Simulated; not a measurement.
# GaFe3: what a guessed cell relaxes into, part 3 of 3

Where does this trial cell of GaFe3 go when cell and atoms are let free?

DFT PBE, scalar-relativistic, plane waves, PAW. The steps go on from the part before.

## (4) Full relaxation

The end of the coarse run is made exact in the group found at a tolerance of 0.06 Å and reduced to its primitive cell.

input.yaml reads:

```yaml
crystal:
  lattice:
    - [3.6552745806, 0.0, 0.0]
    - [0.0, 3.6552745806, 0.0]
    - [0.0, 0.0, 3.6552745806]
  atoms:
    - { symbol: Ga, position: [0.0, 0.0, 0.0] }
    - { symbol: Fe, position: [0.0, 0.5, 0.5], spin: 2.64 }
    - { symbol: Fe, position: [0.5, 0.0, 0.5], spin: 2.64 }
    - { symbol: Fe, position: [0.5, 0.5, 0.0], spin: 2.64 }
basis:
  ecutwfc: 420
kpoints:
  mp_grid: { grid: [12, 12, 12] }
hamiltonian:
  xc: pbe
scf:
  occupations: { method: gaussian, width: 0.1 }
output:
  forces: true
  stress: true
  eigenvalues: true
  populations: true
magnetization:
  spin_polarized: true
relax:
  adjacent_minimum: "off"
  f_tol: 0.01
  max_steps: 80
  cell: { stress_tol: 0.05 }
```

Command:

```
dft run input.yaml --threads 1 --pin off --max-ram 2560MiB --backend cpu --events-out ev --progress --plain --runs-dir out
```

The program printed, cut to the lines that bear on the results:

```text
Warning: RAYON_NUM_THREADS=1 ignored (pool sized by the plan → 1); use --threads N
[...]
Pseudopotentials: kind: paw
Pseudopotential: Ga, paw, valence charge 13, recommended cutoff 420 eV (normal), Ga.paw
Pseudopotential: Fe, paw, valence charge 16, recommended cutoff 420 eV (normal), Fe.paw
Functional definition: PBE
[...]
Crystal: 4 atoms, lattice volume = 48.838 Å³
[...]
    - [3.6552745806, 0.0, 0.0]
    - [0.0, 3.6552745806, 0.0]
    - [0.0, 0.0, 3.6552745806]
  atoms:
    - { symbol: Ga, position: [0.0, 0.0, 0.0] }
    - { symbol: Fe, position: [0.0, 0.5, 0.5] }
    - { symbol: Fe, position: [0.5, 0.0, 0.5] }
    - { symbol: Fe, position: [0.5, 0.5, 0.0] }
--- Löwdin populations: 4 sites ---
  site symbol       q [e]    m [muB]
     0     Ga     13.9343    -0.2907
     1     Fe     15.5277     2.4445
     2     Fe     15.5277     2.4445
     3     Fe     15.5277     2.4445
  spilling = 0.007910 (of n_electrons = 61.000000)
```

It took 57 s on 1 thread of Arm Neoverse V2, shared host; peak memory 0.54 GiB.

Step by step:

| step | energy from step 1 (eV/cell) | largest force component (eV/Å) | pressure (GPa) | volume (Å³) |
| --- | --- | --- | --- | --- |
| 1 | 0.0000 | 0.0000 | 0.04 | 48.84 |
| 2 | 0.0000 | 0.0000 | 0.04 | 48.84 |

Step 1 is the start. Step 2 repeats the geometry before it on a plane-wave basis chosen anew for that cell, so its energy need not be comparable with the rows above.

|  | before | after | change |
| --- | --- | --- | --- |
| a (Å) | 3.655 | 3.655 | 0.0 % |
| b (Å) | 3.655 | 3.655 | 0.0 % |
| c (Å) | 3.655 | 3.655 | 0.0 % |
| volume (Å³/atom) | 12.21 | 12.21 | 0.0 % |
| shortest distance (Å) | 2.585 | 2.585 | 0.0 % |
| space group (0.01 Å) | Pm-3m | Pm-3m | same |

The run keeps the 48 symmetry operations of the start, so it could not have lowered the symmetry.

Per atom:

```csv
atom,moment in the atom's sphere (μB),Löwdin electrons
Ga1,-0.11,13.93
Fe2,2.40,15.53
Fe3,2.40,15.53
Fe4,2.40,15.53
```

The Löwdin counts miss 0.48 of the 61 electrons, which the atomic orbitals do not span, so they are no charges.

## (5) Changing settings: ecutwfc 600 eV, dispersion d3bjatm

Changes to input.yaml since step 4:

```diff
@@ -11,3 +11,3 @@
 basis:
-  ecutwfc: 420
+  ecutwfc: "600 eV"
 kpoints:
@@ -16,2 +16,3 @@
   xc: pbe
+  dispersion: d3bjatm
 scf:
@@ -20,11 +21,5 @@
   forces: true
+  eigenvalues: true
   stress: true
-  eigenvalues: true
-  populations: true
 magnetization:
   spin_polarized: true
-relax:
-  adjacent_minimum: "off"
-  f_tol: 0.01
-  max_steps: 80
-  cell: { stress_tol: 0.05 }
```

Command:

```
dft run input.yaml --threads 1 --pin off --max-ram 2560MiB --backend cpu --events-out ev --progress --plain --runs-dir out
```

The program printed:

```text
Warning: RAYON_NUM_THREADS=1 ignored (pool sized by the plan → 1); use --threads N
Engine: dft, aarch64-unknown-linux-gnu
Pseudopotentials: kind: paw
Pseudopotential: Ga, paw, valence charge 13, recommended cutoff 420 eV (normal), Ga.paw
Pseudopotential: Fe, paw, valence charge 16, recommended cutoff 420 eV (normal), Fe.paw
Functional definition: PBE
  parameter kappa = 0.804
  parameter beta = 0.06672455060314922
  exchange = pbe_x(kappa = kappa, mu = beta*pi^2/3)
  correlation = pbe_c(beta = beta)
Crystal: 4 atoms, lattice volume = 48.838 Å³
Basis set: ecut = 600 eV, 1647 PW (Γ), exchange–correlation on 60×60×60 points (8 copies of the dense FFT grid, shifted against one another)
Bands: 42, of which v1, the nominal top of the filled ones, is band 31 counted from 1 (30 counted from 0)
Symmetry: 48 space group operations
Space group: Pm-3m (ITA 221), of the structure as read, at distance tolerance 3.7e-5 Å
Magnetic group: BNS 221.92 (UNI 1594), of the structure as read, at distance tolerance 3.7e-5 Å
k-points: 84 of 1728
Non-local potential: Ga, projectors of the file, l = 0: 2, l = 1: 2, l = 2: 3, l = 3: 1
Non-local potential: Fe, projectors of the file, l = 0: 3, l = 1: 2, l = 2: 3, l = 3: 1
PAW form: soft (Blöchl's): semilocal exchange-correlation on the pseudo side does not see the compensation charge
PAW one-centre angular grid: Ga, 590 points (default); XC on 64 Gauss nodes
PAW one-centre angular grid: Fe, 590 points (default); XC on 64 Gauss nodes
Initial density: superposition of atomic densities (chi_scale 0.1, normalization cell)
Starting moments: Σ|m| = 7.92 μB on 3 of 4 sites
Initial wavefunctions: pseudopotential atomic-orbital guess
Functional: x = pbe(κ = 0.804, μ = 0.2195149727645171), c = pbe(β = 0.06672455060314922)
SCF iter   1: F=—  HF=-17225.587786 eV  |F-HF|=—  |Δ(HF+E_count)|=         —  Δρ=5.20e-2 (↑4.96e-2 ↓5.20e-2)  dr2=2.73e0  dr2_m=2.26e-1  M=6.851 μB ∫|m|=7.164 μB  β_m=0.30  ethr=3.10e-3  ⟨swp⟩=5.3  Hψ=23313  notcnv=0  defer=47
Mixer restart at iter 1: flushing history
preconditioner: auto → Kerker (q_TF=auto, 2.831 Å⁻¹)  [metal: Δε(μ)=0.014 eV  Ē_g=10.773 eV  σ=0.100 eV  W_gap=0.08  n_scr=18 (ndim 8)  ℏωp=32.3 eV  f_vac=0.000  D(μ)=1.97/eV (n_scr^D=18)]
spin=Collinear: Kerker preconditioning applied to the charge; magnetization (m = ρ↑ − ρ↓) channel mixes plain (no charge-response kernel on spin).
SCF iter   2: F=—  HF=-17224.809234 eV  |F-HF|=—  |Δ(HF+E_count)|=   7.79e-1  Δρ=3.14e-2 (↑1.39e-2 ↓3.14e-2)  dr2=5.42e-1  dr2_m=1.31e-1  M=7.050 μB ∫|m|=7.430 μB  β_m=0.38  ethr=3.10e-3  ⟨swp⟩=2.5  Hψ=10749  notcnv=0  defer=600
SCF iter   3: F=—  HF=-17225.604061 eV  |F-HF|=—  |Δ(HF+E_count)|=   7.95e-1  Δρ=1.62e-2 (↑1.45e-2 ↓1.62e-2)  dr2=3.31e-1  dr2_m=5.33e-2  M=7.061 μB ∫|m|=7.495 μB  β_m=0.67  ethr=8.89e-4  ⟨swp⟩=2.0  Hψ=8355  notcnv=0  defer=604
SCF iter   4: F=—  HF=-17226.282971 eV  |F-HF|=—  |Δ(HF+E_count)|=   6.79e-1  Δρ=1.32e-2 (↑1.32e-2 ↓6.93e-3)  dr2=2.36e-1  dr2_m=1.04e-2  M=7.009 μB ∫|m|=7.507 μB  β_m=0.84  ethr=5.42e-4  ⟨swp⟩=2.6  Hψ=10701  notcnv=0  defer=604
SCF iter   5: F=—  HF=-17226.317146 eV  |F-HF|=—  |Δ(HF+E_count)|=         —  Δρ=6.57e-3 (↑3.91e-3 ↓6.57e-3)  dr2=3.00e-2  dr2_m=1.16e-3  M=6.970 μB ∫|m|=7.494 μB  β_m=0.84  ethr=3.86e-4  ⟨swp⟩=2.4  Hψ=11738  notcnv=0  defer=578
Mixer restart at iter 5: flushing history
SCF iter   6: F=—  HF=-17226.323130 eV  |F-HF|=—  |Δ(HF+E_count)|=   5.98e-3  Δρ=4.17e-3 (↑4.17e-3 ↓1.22e-3)  dr2=6.87e-3  dr2_m=1.55e-3  M=6.987 μB ∫|m|=7.525 μB  β_m=0.73  ethr=4.92e-5  ⟨swp⟩=2.1  Hψ=13010  notcnv=0  defer=578
SCF iter   7: F=—  HF=-17226.316810 eV  |F-HF|=—  |Δ(HF+E_count)|=   6.32e-3  Δρ=1.66e-3 (↑9.47e-4 ↓1.66e-3)  dr2=2.31e-3  dr2_m=6.97e-5  M=6.982 μB ∫|m|=7.517 μB  β_m=0.74  ethr=1.13e-5  ⟨swp⟩=2.0  Hψ=13252  notcnv=0  defer=578
SCF iter   8: F=—  HF=-17226.316541 eV  |F-HF|=—  |Δ(HF+E_count)|=   2.69e-4  Δρ=3.28e-4 (↑2.36e-4 ↓3.28e-4)  dr2=4.88e-5  dr2_m=2.43e-5  M=6.984 μB ∫|m|=7.523 μB  β_m=0.87  ethr=3.78e-6  ⟨swp⟩=2.4  Hψ=10528  notcnv=0  defer=578
SCF iter   9: F=—  HF=-17226.316547 eV  |F-HF|=—  |Δ(HF+E_count)|=   5.36e-6  Δρ=1.36e-4 (↑8.25e-5 ↓1.36e-4)  dr2=2.01e-5  dr2_m=1.12e-6  M=6.984 μB ∫|m|=7.524 μB  β_m=0.78  ethr=8.00e-8  ⟨swp⟩=2.0  Hψ=11519  notcnv=0  defer=578
SCF iter  10: F=—  HF=-17226.316537 eV  |F-HF|=—  |Δ(HF+E_count)|=   9.80e-6  Δρ=6.42e-5 (↑6.42e-5 ↓3.38e-5)  dr2=3.16e-6  dr2_m=4.68e-7  M=6.984 μB ∫|m|=7.525 μB  β_m=0.69  ethr=3.29e-8  ⟨swp⟩=2.0  Hψ=10166  notcnv=0  defer=578
SCF iter  11: F=—  HF=-17226.316536 eV  |F-HF|=—  |Δ(HF+E_count)|=   1.23e-6  Δρ=1.72e-5 (↑1.22e-5 ↓1.72e-5)  dr2=5.35e-7  dr2_m=1.32e-8  M=6.984 μB ∫|m|=7.525 μB  β_m=0.84  ethr=5.18e-9  ⟨swp⟩=2.3  Hψ=10237  notcnv=0  defer=578
SCF iter  12: F=—  HF=-17226.316536 eV  |F-HF|=—  |Δ(HF+E_count)|=   8.71e-8  Δρ=4.44e-6 (↑4.44e-6 ↓3.78e-6)  dr2=3.32e-8  dr2_m=3.93e-10  M=6.984 μB ∫|m|=7.525 μB  β_m=0.92  ethr=8.77e-10  ⟨swp⟩=2.1  Hψ=9546  notcnv=0  defer=578
SCF iter  13: F=-17226.316536 eV  HF=-17226.316536 eV  |F-HF|=3.33e-9  |Δ(HF+E_count)|=   6.12e-9  Δρ=1.67e-6 (↑1.31e-6 ↓1.67e-6)  dr2=3.67e-9  dr2_m=2.48e-11  M=6.984 μB ∫|m|=7.525 μB  ethr=5.44e-11  ⟨swp⟩=8.1  Hψ=29125  notcnv=0
SCF 1 converged in 13 iterations: F = -17226.316536 eV  dr2 = 3.67e-9
SCF converged after 13 iterations
Magnetization: 6.9841 μB (33.9920 up, 27.0080 down)
Absolute magnetization: 7.5199 μB (∫|ρ↑−ρ↓|, with the PAW one-centre terms)
Spin contamination: 0.1493 ħ² per cell (⟨S²⟩ above its minimum at these occupations)
Per-site moments (μB) at R_I (Å): [(-0.10700368439278612, 1.066176145254443), (2.396420990741524, 1.066176145254443), (2.3964209907415226, 1.066176145254443), (2.396420990741522, 1.066176145254443)]
Free energy (F): -17226.316536 eV
Harris-Foulkes:  -17226.316536 eV  (|F-HF|=3.33e-9)
Internal energy: -17226.308608 eV  (E = F + TS)
E sigma→0 (E₀):  -17226.312572 eV
Entropy (-TS):   -0.007928 eV (-1.982 meV/atom)
Fermi energy:    16.960012 eV
--- Per-component energies (eV) ---
  E_band       = -655.832443
  E_kinetic    = 1166.649850
  E_local      = -7983.669364  (includes V_loc(G=0)·N_el)
  E_nonlocal   = 1085.560235
  E_hartree    = 3450.917525
  E_xc         = -423.014268
  E_vxc        = -513.773238  (∫ρ·V_xc dr)
  E_paw        = -6090.516276  (= ΣΔE_a)
  E_vpaw       = -1312.428545  (= ΣTr[D̂ρ^β])
  E_aug_tail   = -0.000258  (compensation charges beyond the density's cutoff)
  E_ewald      = -8430.915901
  E_disp       = -1.320151  (pairwise vdW)
  E_smearing   = -0.007928  (= −TS)
  E_closure    = -0.000000  (closes the sum)
  Σ components = -17226.316536   (vs F -17226.316536, Δ=0.00e0)
--- Forces (eV/Å), atoms counted from 1 ---
  atom   1  Ga    -0.00000000    -0.00000000    -0.00000000
  atom   2  Fe     0.00000000    -0.00000000    -0.00000000
  atom   3  Fe     0.00000000    -0.00000000     0.00000000
  atom   4  Fe     0.00000000     0.00000000     0.00000000
  max |Σ_I F_I| component: 2.14e-28 eV/Å
--- Stress (GPa, compression-positive) ---
       -4.027724      -0.000000       0.000000
        0.000000      -4.027724       0.000000
        0.000000       0.000000      -4.027724
  P = ⅓ Tr σ = -4.0277 GPa (-40.277 kbar)
--- Band table (eV; the first three rows and the last of 168) ---
  k-point 0 ↑: bands = ["-71.2554", "-71.2018", "-71.2018", "-37.3853", "-37.3853", "-37.3853", "-37.2957", "-37.2957", "-37.2957", "-37.1278", "-37.1278", "-37.1278", "2.4501", "2.4501", "2.4925", "2.4925", "2.4925", "6.5594", "11.7510", "13.0886", "13.0886", "13.3132", "13.3132", "13.3132", "15.1249", "15.1249", "15.1249", "15.7689", "15.7689", "16.3896", "16.8729", "16.8729", "16.8729", "17.3698", "17.3698", "17.3698", "22.2905", "24.3156", "24.3156", "27.9735", "27.9735", "27.9735"]
  k-point 1 ↑: bands = ["-71.2546", "-71.2026", "-71.2018", "-37.3834", "-37.3834", "-37.3826", "-37.2963", "-37.2963", "-37.2959", "-37.1310", "-37.1292", "-37.1292", "2.4516", "2.4553", "2.4930", "2.4932", "2.4932", "6.6399", "11.7868", "13.0314", "13.1384", "13.3205", "13.3205", "13.3307", "15.0590", "15.0590", "15.1025", "15.7194", "15.7679", "16.3547", "16.5975", "16.5975", "16.8730", "17.0016", "17.7754", "17.7754", "22.5118", "24.3138", "24.6647", "27.7073", "27.8142", "27.8142"]
  k-point 2 ↑: bands = ["-71.2522", "-71.2049", "-71.2018", "-37.3779", "-37.3779", "-37.3747", "-37.2981", "-37.2981", "-37.2964", "-37.1401", "-37.1329", "-37.1329", "2.4558", "2.4695", "2.4942", "2.4951", "2.4951", "6.8790", "11.8744", "12.8396", "13.2831", "13.3376", "13.3376", "13.3812", "14.9063", "14.9063", "15.0391", "15.5605", "15.7628", "16.2532", "16.2541", "16.2541", "16.2678", "16.8733", "18.4763", "18.4763", "22.7968", "24.3087", "25.7163", "27.1439", "27.1517", "27.1517"]
  k-point 83 ↓: bands = ["-68.4505", "-68.4505", "-68.4505", "-34.7177", "-34.7177", "-34.7177", "-34.6826", "-34.5099", "-34.5099", "-34.5099", "-34.3748", "-34.3748", "2.4384", "2.4384", "2.4384", "2.5439", "2.5439", "10.3775", "14.1281", "14.1281", "14.1281", "14.6492", "14.6492", "14.6492", "16.5037", "16.5037", "16.5037", "16.8458", "17.9051", "17.9051", "17.9051", "18.1100", "18.1100", "18.8719", "18.8719", "18.8719", "20.4765", "23.0050", "23.0050", "23.0050", "34.8666", "34.8666"]
```

It took 47 s on 1 thread of Arm Neoverse V2, shared host; peak memory 0.68 GiB.

| run | ending | energy change | pressure (GPa) | gap (eV) | abs. moment (μB) | force (eV/Å) | cycles | time |
| --- | --- | --- | --- | --- | --- | --- | --- | --- |
| step 4 | converged | 0 | 0.0 | 0.00 | 7.52 | 0.00 | - | 57 s |
| variant | converged | -332.9 meV/atom (offset of the dispersion model) | -4.0 | 0.00 | 7.52 | 0.00 | 13 | 47 s |

Changing the cutoff and dispersion term moves the energy by -332.9 meV/atom, and the pressure goes from 0.0 to -4.0 GPa.

## (6) Summary of results

The summary covers parts 1 to 3. Changes of volume or cell count from the first structure of part 1.

| quantity | value |
| --- | --- |
| symmetry at the end (tolerance 0.05 Å) | space group Pm-3m (No. 221) |
| conventional cell | a = 3.655 Å, b = 3.655 Å, c = 3.655 Å, α = 90.00°, β = 90.00°, γ = 90.00° |
| volume | 12.21 Å³/atom |
| energy over the elements | -0.13 eV/atom |
| gap on the mesh | none (metal) |
| total moment | 6.98 μB/cell |

The space group Pm-3m (No. 221) is kept, and the volume per atom shrinks by 3.7 % from the first guess. It lies below the elements, which doesn't yet make it stable: competing phases were not computed in this session. No finished test with a distortion of lower symmetry is shown, so the end may be a saddle point. Other magnetic orders were not searched.
